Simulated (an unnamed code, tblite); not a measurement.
# The cluster Ti3F2: which spin state is lowest, part 2 of 3

Is the singlet the ground state of the cluster Ti3F2? Other spin states are computed and compared level by level.

unnamed code, Gaussian basis; as each input shows. The steps go on from the part before.

## 14. Relaxing the quintet

The input, in.yaml:

```yaml
crystal:
  periodic: [false, false, false]
  atoms:
    - {symbol: Ti, position_ang: [-0.914319, -0.645050, 0.994573]}
    - {symbol: Ti, position_ang: [1.367636, 0.390912, -0.425527]}
    - {symbol: Ti, position_ang: [0.962750, -0.521553, 1.178892]}
    - {symbol: F, position_ang: [-2.555124, -0.446181, 0.266531]}
    - {symbol: F, position_ang: [1.139046, 1.221862, -2.014468]}
basis:
  gaussian: {orbitals: def2-SVP}
magnetization: {spin_polarized: true, initial_magnetization: 4}
hamiltonian: {xc: pbe0, dispersion: d4}
scf: {lower_state_search: "off"}
output: {orbitals: {seedname: orbitals}}
relax: {f_tol: 0.02, max_steps: 100}
```

Run with:

```console
$ dft run in.yaml --threads 4 --pin off --events-out ev --progress --plain --max-ram 4787MiB
```

Standard output:

```text
Functional definition: PBE0
  name "PBE0"
  cite "Adamo & Barone, J. Chem. Phys. 110, 6158 (1999) doi:10.1063/1.478522"
  cite "Perdew, Burke & Ernzerhof, Phys. Rev. Lett. 77, 3865 (1996) doi:10.1103/PhysRevLett.77.3865"
  parent pbe
  parameter a = 0.25
  parameter kappa = 0.804
  parameter beta = 0.06672455060314922
  exchange = (1 - a)*pbe_x(kappa = kappa, mu = beta*pi^2/3) + a*exact_x
  correlation = pbe_c(beta = beta)
these checks for a lower state are left out or cut short: stability, starts, cluster_reference, orbital_swaps, neighbouring_geometries, increment
1474 factors; integrals over basis functions are off by at most 2.2e-4 eV
mean field evaluation 1: about -74710.6633 eV, gradient 9.0e1 eV
mean field evaluation 2: about -74618.5026 eV, gradient 1.5e2 eV
mean field evaluation 4: about -74635.1567 eV, gradient 1.6e2 eV
mean field evaluation 8: about -74739.8388 eV, gradient 6.5e0 eV
mean field evaluation 16: about -74740.4870 eV, gradient 3.9e0 eV
mean field evaluation 32: about -74740.7869 eV, gradient 3.6e-2 eV
mean field -74740.78798449 eV, -2746.6732973042 hartree, gradient 3.6e-6 eV, S^2 6.033862; 0 other end points of the search recorded, 0 dependent functions left out
the calculation of the forces begins
reference -74740.78803724 eV, -2746.6732992429 hartree; 44, 40 occupied and 77, 81 virtual orbitals, 1474 factors
relax step   1: F+E_penalty+E_count = -74740.91346555 eV  Δ(F+E_penalty+E_count) = +0.000e0 eV  max|allowed force component| = 3.451e0 eV/Å  Δτ_max = 0.0000 Å  (242 SCF iters, accepted)
these checks for a lower state are left out or cut short: stability, starts, cluster_reference, orbital_swaps, neighbouring_geometries, increment
1474 factors; integrals over basis functions are off by at most 2.3e-4 eV
mean field evaluation 64: about -74741.4598 eV, gradient 2.8e-6 eV
mean field -74741.45979942 eV, -2746.6979860476 hartree, gradient 2.8e-6 eV, S^2 6.042122; 0 other end points of the search recorded, 0 dependent functions left out
the calculation of the forces begins
reference -74741.45985285 eV, -2746.6979880112 hartree; 44, 40 occupied and 77, 81 virtual orbitals, 1474 factors
relax step   2: F+E_penalty+E_count = -74741.58251848 eV  Δ(F+E_penalty+E_count) = -6.691e-1 eV  max|allowed force component| = 1.646e0 eV/Å  Δτ_max = 0.1360 Å  (77 SCF iters, accepted)
these checks for a lower state are left out or cut short: stability, starts, cluster_reference, orbital_swaps, neighbouring_geometries, increment
1474 factors; integrals over basis functions are off by at most 2.5e-4 eV
mean field -74741.62166189 eV, -2746.7039343837 hartree, gradient 3.3e-6 eV, S^2 6.043601; 0 other end points of the search recorded, 0 dependent functions left out
the calculation of the forces begins
reference -74741.62171631 eV, -2746.7039363837 hartree; 44, 40 occupied and 77, 81 virtual orbitals, 1474 factors
relax step   3: F+E_penalty+E_count = -74741.74264755 eV  Δ(F+E_penalty+E_count) = -1.601e-1 eV  max|allowed force component| = 6.244e-1 eV/Å  Δτ_max = 0.1942 Å  (81 SCF iters, accepted)
these checks for a lower state are left out or cut short: stability, starts, cluster_reference, orbital_swaps, neighbouring_geometries, increment
1474 factors; integrals over basis functions are off by at most 2.5e-4 eV
mean field -74741.65012471 eV, -2746.7049803729 hartree, gradient 2.3e-6 eV, S^2 6.055471; 0 other end points of the search recorded, 0 dependent functions left out
the calculation of the forces begins
reference -74741.65017910 eV, -2746.7049823720 hartree; 44, 40 occupied and 77, 81 virtual orbitals, 1474 factors
relax step   4: F+E_penalty+E_count = -74741.77042993 eV  Δ(F+E_penalty+E_count) = -2.778e-2 eV  max|allowed force component| = 4.227e-1 eV/Å  Δτ_max = 0.0384 Å  (119 SCF iters, accepted)
these checks for a lower state are left out or cut short: stability, starts, cluster_reference, orbital_swaps, neighbouring_geometries, increment
1474 factors; integrals over basis functions are off by at most 2.6e-4 eV
mean field evaluation 96: about -74740.4780 eV, gradient 1.5e1 eV
mean field -74741.86046006 eV, -2746.7127100544 hartree, gradient 2.9e-6 eV, S^2 6.294751; 0 other end points of the search recorded, 0 dependent functions left out
the calculation of the forces begins
reference -74741.86051568 eV, -2746.7127120985 hartree; 44, 40 occupied and 77, 81 virtual orbitals, 1474 factors
relax step   5: F+E_penalty+E_count = -74741.97761705 eV  Δ(F+E_penalty+E_count) = -2.072e-1 eV  max|allowed force component| = 4.423e-1 eV/Å  Δτ_max = 0.1826 Å  (177 SCF iters, accepted)
these checks for a lower state are left out or cut short: stability, starts, cluster_reference, orbital_swaps, neighbouring_geometries, increment
1474 factors; integrals over basis functions are off by at most 2.7e-4 eV
mean field evaluation 128: about -74741.8672 eV, gradient 2.6e-2 eV
mean field -74741.86726577 eV, -2746.7129601597 hartree, gradient 2.4e-6 eV, S^2 6.367729; 0 other end points of the search recorded, 0 dependent functions left out
the calculation of the forces begins
reference -74741.86732139 eV, -2746.7129622040 hartree; 44, 40 occupied and 77, 81 virtual orbitals, 1474 factors
relax step   6: F+E_penalty+E_count = -74741.98469925 eV  Δ(F+E_penalty+E_count) = -7.082e-3 eV  max|allowed force component| = 4.152e-1 eV/Å  Δτ_max = 0.0515 Å  (105 SCF iters, accepted)
these checks for a lower state are left out or cut short: stability, starts, cluster_reference, orbital_swaps, neighbouring_geometries, increment
1474 factors; integrals over basis functions are off by at most 2.7e-4 eV
mean field -74741.87572494 eV, -2746.7132710286 hartree, gradient 4.9e-6 eV, S^2 6.345944; 0 other end points of the search recorded, 0 dependent functions left out
the calculation of the forces begins
reference -74741.87578074 eV, -2746.7132730791 hartree; 44, 40 occupied and 77, 81 virtual orbitals, 1474 factors
relax step   7: F+E_penalty+E_count = -74741.99272265 eV  Δ(F+E_penalty+E_count) = -8.023e-3 eV  max|allowed force component| = 1.826e-1 eV/Å  Δτ_max = 0.0256 Å  (106 SCF iters, accepted)
these checks for a lower state are left out or cut short: stability, starts, cluster_reference, orbital_swaps, neighbouring_geometries, increment
1474 factors; integrals over basis functions are off by at most 2.7e-4 eV
mean field evaluation 160: about -74741.8779 eV, gradient 3.0e-4 eV
mean field -74741.87793447 eV, -2746.7133522272 hartree, gradient 7.7e-6 eV, S^2 6.343999; 0 other end points of the search recorded, 0 dependent functions left out
the calculation of the forces begins
reference -74741.87799025 eV, -2746.7133542773 hartree; 44, 40 occupied and 77, 81 virtual orbitals, 1474 factors
relax step   8: F+E_penalty+E_count = -74741.99490940 eV  Δ(F+E_penalty+E_count) = -2.187e-3 eV  max|allowed force component| = 1.133e-1 eV/Å  Δτ_max = 0.0086 Å  (98 SCF iters, accepted)
these checks for a lower state are left out or cut short: stability, starts, cluster_reference, orbital_swaps, neighbouring_geometries, increment
1474 factors; integrals over basis functions are off by at most 2.7e-4 eV
mean field -74741.90420176 eV, -2746.7143175323 hartree, gradient 2.8e-6 eV, S^2 6.295529; 0 other end points of the search recorded, 0 dependent functions left out
the calculation of the forces begins
reference -74741.90425713 eV, -2746.7143195672 hartree; 44, 40 occupied and 77, 81 virtual orbitals, 1474 factors
relax step   9: F+E_penalty+E_count = -74742.02129141 eV  Δ(F+E_penalty+E_count) = -2.638e-2 eV  max|allowed force component| = 3.525e-1 eV/Å  Δτ_max = 0.0466 Å  (116 SCF iters, accepted)
these checks for a lower state are left out or cut short: stability, starts, cluster_reference, orbital_swaps, neighbouring_geometries, increment
1474 factors; integrals over basis functions are off by at most 2.6e-4 eV
mean field evaluation 192: about -74741.9549 eV, gradient 8.3e-1 eV
mean field -74741.96474729 eV, -2746.7165425396 hartree, gradient 2.1e-6 eV, S^2 6.110879; 0 other end points of the search recorded, 0 dependent functions left out
the calculation of the forces begins
reference -74741.96480212 eV, -2746.7165445545 hartree; 44, 40 occupied and 77, 81 virtual orbitals, 1474 factors
relax step  10: F+E_penalty+E_count = -74742.08211020 eV  Δ(F+E_penalty+E_count) = -6.082e-2 eV  max|allowed force component| = 1.299e0 eV/Å  Δτ_max = 0.1950 Å  (178 SCF iters, accepted)
these checks for a lower state are left out or cut short: stability, starts, cluster_reference, orbital_swaps, neighbouring_geometries, increment
1474 factors; integrals over basis functions are off by at most 2.8e-4 eV
mean field evaluation 224: about -74741.8210 eV, gradient 2.6e-3 eV
mean field -74741.82096053 eV, -2746.7112584736 hartree, gradient 2.4e-6 eV, S^2 6.184425; 0 other end points of the search recorded, 0 dependent functions left out
the calculation of the forces begins
reference -74741.82101657 eV, -2746.7112605330 hartree; 44, 40 occupied and 77, 81 virtual orbitals, 1474 factors
relax step  11: F+E_penalty+E_count = -74741.93623707 eV  Δ(F+E_penalty+E_count) = +1.459e-1 eV  max|allowed force component| = 8.315e-1 eV/Å  Δτ_max = 0.1954 Å  (236 SCF iters, rejected (line search))
these checks for a lower state are left out or cut short: stability, starts, cluster_reference, orbital_swaps, neighbouring_geometries, increment
1474 factors; integrals over basis functions are off by at most 2.5e-4 eV
mean field -74742.05180446 eV, -2746.7197418315 hartree, gradient 7.5e-6 eV, S^2 6.108402; 0 other end points of the search recorded, 0 dependent functions left out
the calculation of the forces begins
reference -74742.05185947 eV, -2746.7197438532 hartree; 44, 40 occupied and 77, 81 virtual orbitals, 1474 factors
relax step  12: F+E_penalty+E_count = -74742.16903648 eV  Δ(F+E_penalty+E_count) = -8.693e-2 eV  max|allowed force component| = 8.915e-1 eV/Å  Δτ_max = 0.0942 Å  (91 SCF iters, accepted)
these checks for a lower state are left out or cut short: stability, starts, cluster_reference, orbital_swaps, neighbouring_geometries, increment
1474 factors; integrals over basis functions are off by at most 2.5e-4 eV
mean field evaluation 256: about -74742.0977 eV, gradient 1.3e-5 eV
mean field -74742.09771116 eV, -2746.7214288718 hartree, gradient 2.9e-6 eV, S^2 6.155350; 0 other end points of the search recorded, 0 dependent functions left out
the calculation of the forces begins
reference -74742.09776691 eV, -2746.7214309205 hartree; 44, 40 occupied and 77, 81 virtual orbitals, 1474 factors
relax step  13: F+E_penalty+E_count = -74742.21429543 eV  Δ(F+E_penalty+E_count) = -4.526e-2 eV  max|allowed force component| = 1.085e0 eV/Å  Δτ_max = 0.0973 Å  (76 SCF iters, accepted)
these checks for a lower state are left out or cut short: stability, starts, cluster_reference, orbital_swaps, neighbouring_geometries, increment
1474 factors; integrals over basis functions are off by at most 2.5e-4 eV
mean field -74742.13039853 eV, -2746.7226301102 hartree, gradient 4.0e-6 eV, S^2 6.119885; 0 other end points of the search recorded, 0 dependent functions left out
the calculation of the forces begins
reference -74742.13045449 eV, -2746.7226321671 hartree; 44, 40 occupied and 77, 81 virtual orbitals, 1474 factors
relax step  14: F+E_penalty+E_count = -74742.24693650 eV  Δ(F+E_penalty+E_count) = -3.264e-2 eV  max|allowed force component| = 5.095e-1 eV/Å  Δτ_max = 0.1497 Å  (92 SCF iters, accepted)
these checks for a lower state are left out or cut short: stability, starts, cluster_reference, orbital_swaps, neighbouring_geometries, increment
1474 factors; integrals over basis functions are off by at most 2.5e-4 eV
mean field -74742.17183709 eV, -2746.7241529493 hartree, gradient 2.1e-6 eV, S^2 6.115238; 0 other end points of the search recorded, 0 dependent functions left out
the calculation of the forces begins
reference -74742.17189301 eV, -2746.7241550043 hartree; 44, 40 occupied and 77, 81 virtual orbitals, 1474 factors
relax step  15: F+E_penalty+E_count = -74742.28790609 eV  Δ(F+E_penalty+E_count) = -4.097e-2 eV  max|allowed force component| = 2.751e-1 eV/Å  Δτ_max = 0.0817 Å  (81 SCF iters, accepted)
these checks for a lower state are left out or cut short: stability, starts, cluster_reference, orbital_swaps, neighbouring_geometries, increment
1474 factors; integrals over basis functions are off by at most 2.9e-4 eV
mean field evaluation 288: about -74742.0864 eV, gradient 4.9e-1 eV
mean field -74742.19719222 eV, -2746.7250847333 hartree, gradient 8.8e-6 eV, S^2 6.115379; 0 other end points of the search recorded, 0 dependent functions left out
the calculation of the forces begins
reference -74742.19724804 eV, -2746.7250867847 hartree; 44, 40 occupied and 77, 81 virtual orbitals, 1474 factors
relax step  16: F+E_penalty+E_count = -74742.31339318 eV  Δ(F+E_penalty+E_count) = -2.549e-2 eV  max|allowed force component| = 1.469e-1 eV/Å  Δτ_max = 0.1009 Å  (75 SCF iters, accepted)
these checks for a lower state are left out or cut short: stability, starts, cluster_reference, orbital_swaps, neighbouring_geometries, increment
1474 factors; integrals over basis functions are off by at most 2.9e-4 eV
mean field -74742.22052879 eV, -2746.7259423364 hartree, gradient 1.8e-6 eV, S^2 6.110661; 0 other end points of the search recorded, 0 dependent functions left out
the calculation of the forces begins
reference -74742.22058407 eV, -2746.7259443680 hartree; 44, 40 occupied and 77, 81 virtual orbitals, 1474 factors
relax step  17: F+E_penalty+E_count = -74742.33648308 eV  Δ(F+E_penalty+E_count) = -2.309e-2 eV  max|allowed force component| = 5.905e-1 eV/Å  Δτ_max = 0.1938 Å  (81 SCF iters, accepted)
these checks for a lower state are left out or cut short: stability, starts, cluster_reference, orbital_swaps, neighbouring_geometries, increment
1474 factors; integrals over basis functions are off by at most 4.0e-4 eV
mean field evaluation 320: about -74742.2774 eV, gradient 1.0e-2 eV
mean field -74742.27740396 eV, -2746.7280324602 hartree, gradient 2.9e-6 eV, S^2 6.111468; 0 other end points of the search recorded, 0 dependent functions left out
the calculation of the forces begins
reference -74742.27745859 eV, -2746.7280344678 hartree; 44, 40 occupied and 77, 81 virtual orbitals, 1474 factors
relax step  18: F+E_penalty+E_count = -74742.39499883 eV  Δ(F+E_penalty+E_count) = -5.852e-2 eV  max|allowed force component| = 3.674e-1 eV/Å  Δτ_max = 0.1993 Å  (88 SCF iters, accepted)
these checks for a lower state are left out or cut short: stability, starts, cluster_reference, orbital_swaps, neighbouring_geometries, increment
1474 factors; integrals over basis functions are off by at most 5.1e-4 eV
mean field -74742.31230998 eV, -2746.7293152330 hartree, gradient 2.5e-6 eV, S^2 6.127296; 0 other end points of the search recorded, 0 dependent functions left out
the calculation of the forces begins
reference -74742.31236409 eV, -2746.7293172215 hartree; 44, 40 occupied and 77, 81 virtual orbitals, 1474 factors
relax step  19: F+E_penalty+E_count = -74742.43282811 eV  Δ(F+E_penalty+E_count) = -3.783e-2 eV  max|allowed force component| = 1.867e-1 eV/Å  Δτ_max = 0.1993 Å  (84 SCF iters, accepted)
these checks for a lower state are left out or cut short: stability, starts, cluster_reference, orbital_swaps, neighbouring_geometries, increment
1474 factors; integrals over basis functions are off by at most 5.3e-4 eV
mean field -74742.31447531 eV, -2746.7293948074 hartree, gradient 5.1e-6 eV, S^2 6.132214; 0 other end points of the search recorded, 0 dependent functions left out
the calculation of the forces begins
reference -74742.31452938 eV, -2746.7293967943 hartree; 44, 40 occupied and 77, 81 virtual orbitals, 1474 factors
relax step  20: F+E_penalty+E_count = -74742.43517849 eV  Δ(F+E_penalty+E_count) = -2.350e-3 eV  max|allowed force component| = 1.531e-1 eV/Å  Δτ_max = 0.0209 Å  (64 SCF iters, accepted)
these checks for a lower state are left out or cut short: stability, starts, cluster_reference, orbital_swaps, neighbouring_geometries, increment
1474 factors; integrals over basis functions are off by at most 6.2e-4 eV
mean field evaluation 352: about -74741.4820 eV, gradient 8.6e0 eV
mean field -74742.31803421 eV, -2746.7295255946 hartree, gradient 6.9e-6 eV, S^2 6.194621; 0 other end points of the search recorded, 0 dependent functions left out
the calculation of the forces begins
reference -74742.31808814 eV, -2746.7295275763 hartree; 44, 40 occupied and 77, 81 virtual orbitals, 1474 factors
relax step  21: F+E_penalty+E_count = -74742.43853640 eV  Δ(F+E_penalty+E_count) = -3.358e-3 eV  max|allowed force component| = 1.587e-1 eV/Å  Δτ_max = 0.1596 Å  (66 SCF iters, accepted)
these checks for a lower state are left out or cut short: stability, starts, cluster_reference, orbital_swaps, neighbouring_geometries, increment
1474 factors; integrals over basis functions are off by at most 6.1e-4 eV
mean field -74742.32032657 eV, -2746.7296098371 hartree, gradient 1.8e-6 eV, S^2 6.164905; 0 other end points of the search recorded, 0 dependent functions left out
the calculation of the forces begins
reference -74742.32038056 eV, -2746.7296118213 hartree; 44, 40 occupied and 77, 81 virtual orbitals, 1474 factors
relax step  22: F+E_penalty+E_count = -74742.44097884 eV  Δ(F+E_penalty+E_count) = -2.442e-3 eV  max|allowed force component| = 4.485e-2 eV/Å  Δτ_max = 0.0622 Å  (70 SCF iters, accepted)
these checks for a lower state are left out or cut short: stability, starts, cluster_reference, orbital_swaps, neighbouring_geometries, increment
1474 factors; integrals over basis functions are off by at most 6.0e-4 eV
mean field -74742.32071039 eV, -2746.7296239422 hartree, gradient 8.5e-6 eV, S^2 6.165420; 0 other end points of the search recorded, 0 dependent functions left out
the calculation of the forces begins
reference -74742.32076434 eV, -2746.7296259250 hartree; 44, 40 occupied and 77, 81 virtual orbitals, 1474 factors
relax step  23: F+E_penalty+E_count = -74742.44111418 eV  Δ(F+E_penalty+E_count) = -1.353e-4 eV  max|allowed force component| = 2.550e-2 eV/Å  Δτ_max = 0.0233 Å  (61 SCF iters, accepted)
these checks for a lower state are left out or cut short: stability, starts, cluster_reference, orbital_swaps, neighbouring_geometries, increment
1474 factors; integrals over basis functions are off by at most 6.1e-4 eV
mean field evaluation 384: about -74742.3201 eV, gradient 2.5e-1 eV
mean field -74742.32079325 eV, -2746.7296269873 hartree, gradient 3.5e-6 eV, S^2 6.168075; 0 other end points of the search recorded, 0 dependent functions left out
the calculation of the forces begins
reference -74742.32084720 eV, -2746.7296289699 hartree; 44, 40 occupied and 77, 81 virtual orbitals, 1474 factors
relax step  24: F+E_penalty+E_count = -74742.44135224 eV  Δ(F+E_penalty+E_count) = -2.381e-4 eV  max|allowed force component| = 1.484e-2 eV/Å  Δτ_max = 0.0183 Å  (67 SCF iters, accepted)
Total energy: -74742.44140619 eV, -2746.7340594312 hartree
Atom 0 at    -1.242497    -0.203787     0.676342 Å, force     0.014841     0.004125    -0.003886 eV/Å
Atom 1 at     0.999715    -0.062293    -0.903725 Å, force    -0.000372    -0.001353     0.014583 eV/Å
Atom 2 at     1.411720    -0.298514     1.105076 Å, force    -0.001793     0.001810    -0.012372 eV/Å
Atom 3 at    -2.920526    -0.861957     0.727253 Å, force    -0.012184    -0.004128     0.000975 eV/Å
Atom 4 at     1.751578     1.426541    -1.604945 Å, force    -0.000492    -0.000454     0.000700 eV/Å
Dipole moment:     0.382105    -0.280485     0.418562 e Å
Checks for a lower state left out: stability, starts, cluster_reference, orbital_swaps, neighbouring_geometries, increment
```

Run time: 3.7 min. Hardware: 4 threads of Arm Neoverse V1, shared host; peak memory 0.56 GiB.

The steps of the relaxation: (the energy doesn't fall at every step)

| step | energy from step 1 (eV) | largest force component (eV/Å) |
| --- | --- | --- |
| 1 | 0.0000 | 3.4510 |
| 2 | -0.6691 | 1.6465 |
| 3 | -0.8292 | 0.6244 |
| 4 | -0.8570 | 0.4227 |
| 5 | -1.0642 | 0.4423 |
| 6 | -1.0712 | 0.4152 |
| 7 | -1.0793 | 0.1826 |
| 8 | -1.0814 | 0.1133 |
| 9 | -1.1078 | 0.3525 |
| 10 | -1.1686 | 1.2986 |
| 11 | -1.0228 | 0.8315 |
| 12 | -1.2556 | 0.8915 |
| 13 | -1.3008 | 1.0850 |
| 14 | -1.3335 | 0.5095 |
| 15 | -1.3744 | 0.2751 |
| 16 | -1.3999 | 0.1469 |
| 17 | -1.4230 | 0.5905 |
| 18 | -1.4815 | 0.3674 |
| 19 | -1.5194 | 0.1867 |
| 20 | -1.5217 | 0.1531 |
| 21 | -1.5251 | 0.1587 |
| 22 | -1.5275 | 0.0448 |
| 23 | -1.5276 | 0.0255 |
| 24 | -1.5279 | 0.0148 |

Distances of close pairs at the start and the end, largest changes first:

```csv
bond,before (Å),after (Å),change (Å)
Ti1–Ti3,1.890,2.690,+0.800
Ti2–Ti3,1.890,2.064,+0.175
Ti1–Ti2,2.880,2.747,-0.134
Ti1–F4,1.806,1.803,-0.003
Ti2–F5,1.808,1.809,+0.002
```

## 15. Quintet, first pass, PBE-D4/def2-SVP

The input, in.yaml:

```yaml
crystal:
  periodic: [false, false, false]
  atoms:
    - {symbol: Ti, position_ang: [-1.242497, -0.203787, 0.676342]}
    - {symbol: Ti, position_ang: [0.999715, -0.062293, -0.903725]}
    - {symbol: Ti, position_ang: [1.411720, -0.298514, 1.105076]}
    - {symbol: F, position_ang: [-2.920526, -0.861957, 0.727253]}
    - {symbol: F, position_ang: [1.751578, 1.426541, -1.604945]}
basis:
  gaussian: {orbitals: def2-SVP, initial_orbitals: start.molden}
magnetization: {spin_polarized: true, initial_magnetization: 4}
hamiltonian: {xc: pbe, dispersion: d4}
output: {orbitals: {seedname: orbitals}}
```

Launched as before.

Standard output, cut to the lines that bear on the results:

```text
Functional definition: PBE
  name "PBE"
  cite "Perdew, Burke & Ernzerhof, Phys. Rev. Lett. 77, 3865 (1996) doi:10.1103/PhysRevLett.77.3865"
  parent pbe
[...]
1436 factors; their error is unknown
[...]
mean field -74742.13274756 eV, -2746.7227164355 hartree, gradient 6.6e-6 eV, S^2 6.061295; 11 other end points of the search recorded, 0 dependent functions left out
reference -74742.13281511 eV, -2746.7227189180 hartree; 44, 40 occupied and 77, 81 virtual orbitals, 1436 factors
Total energy: -74742.27277821 eV, -2746.7278624671 hartree
```

It took 74 s on 4 threads of Arm Neoverse V1, shared host.

From the report: HOMO -3.60 eV, LUMO -3.10 eV (over both spins); ⟨S²⟩ 6.061 (pure: 6.00).

## 16. Quintet, GFN1-xTB

Tight binding, by tblite at 300 K electronic temperature and without a spin-polarisation term:

```python
tblite.interface.Calculator('GFN1-xTB', numbers, positions, charge=0, uhf=4).singlepoint()
```

Energy -384.1541 eV.

(Continued in part 3 of 3.)
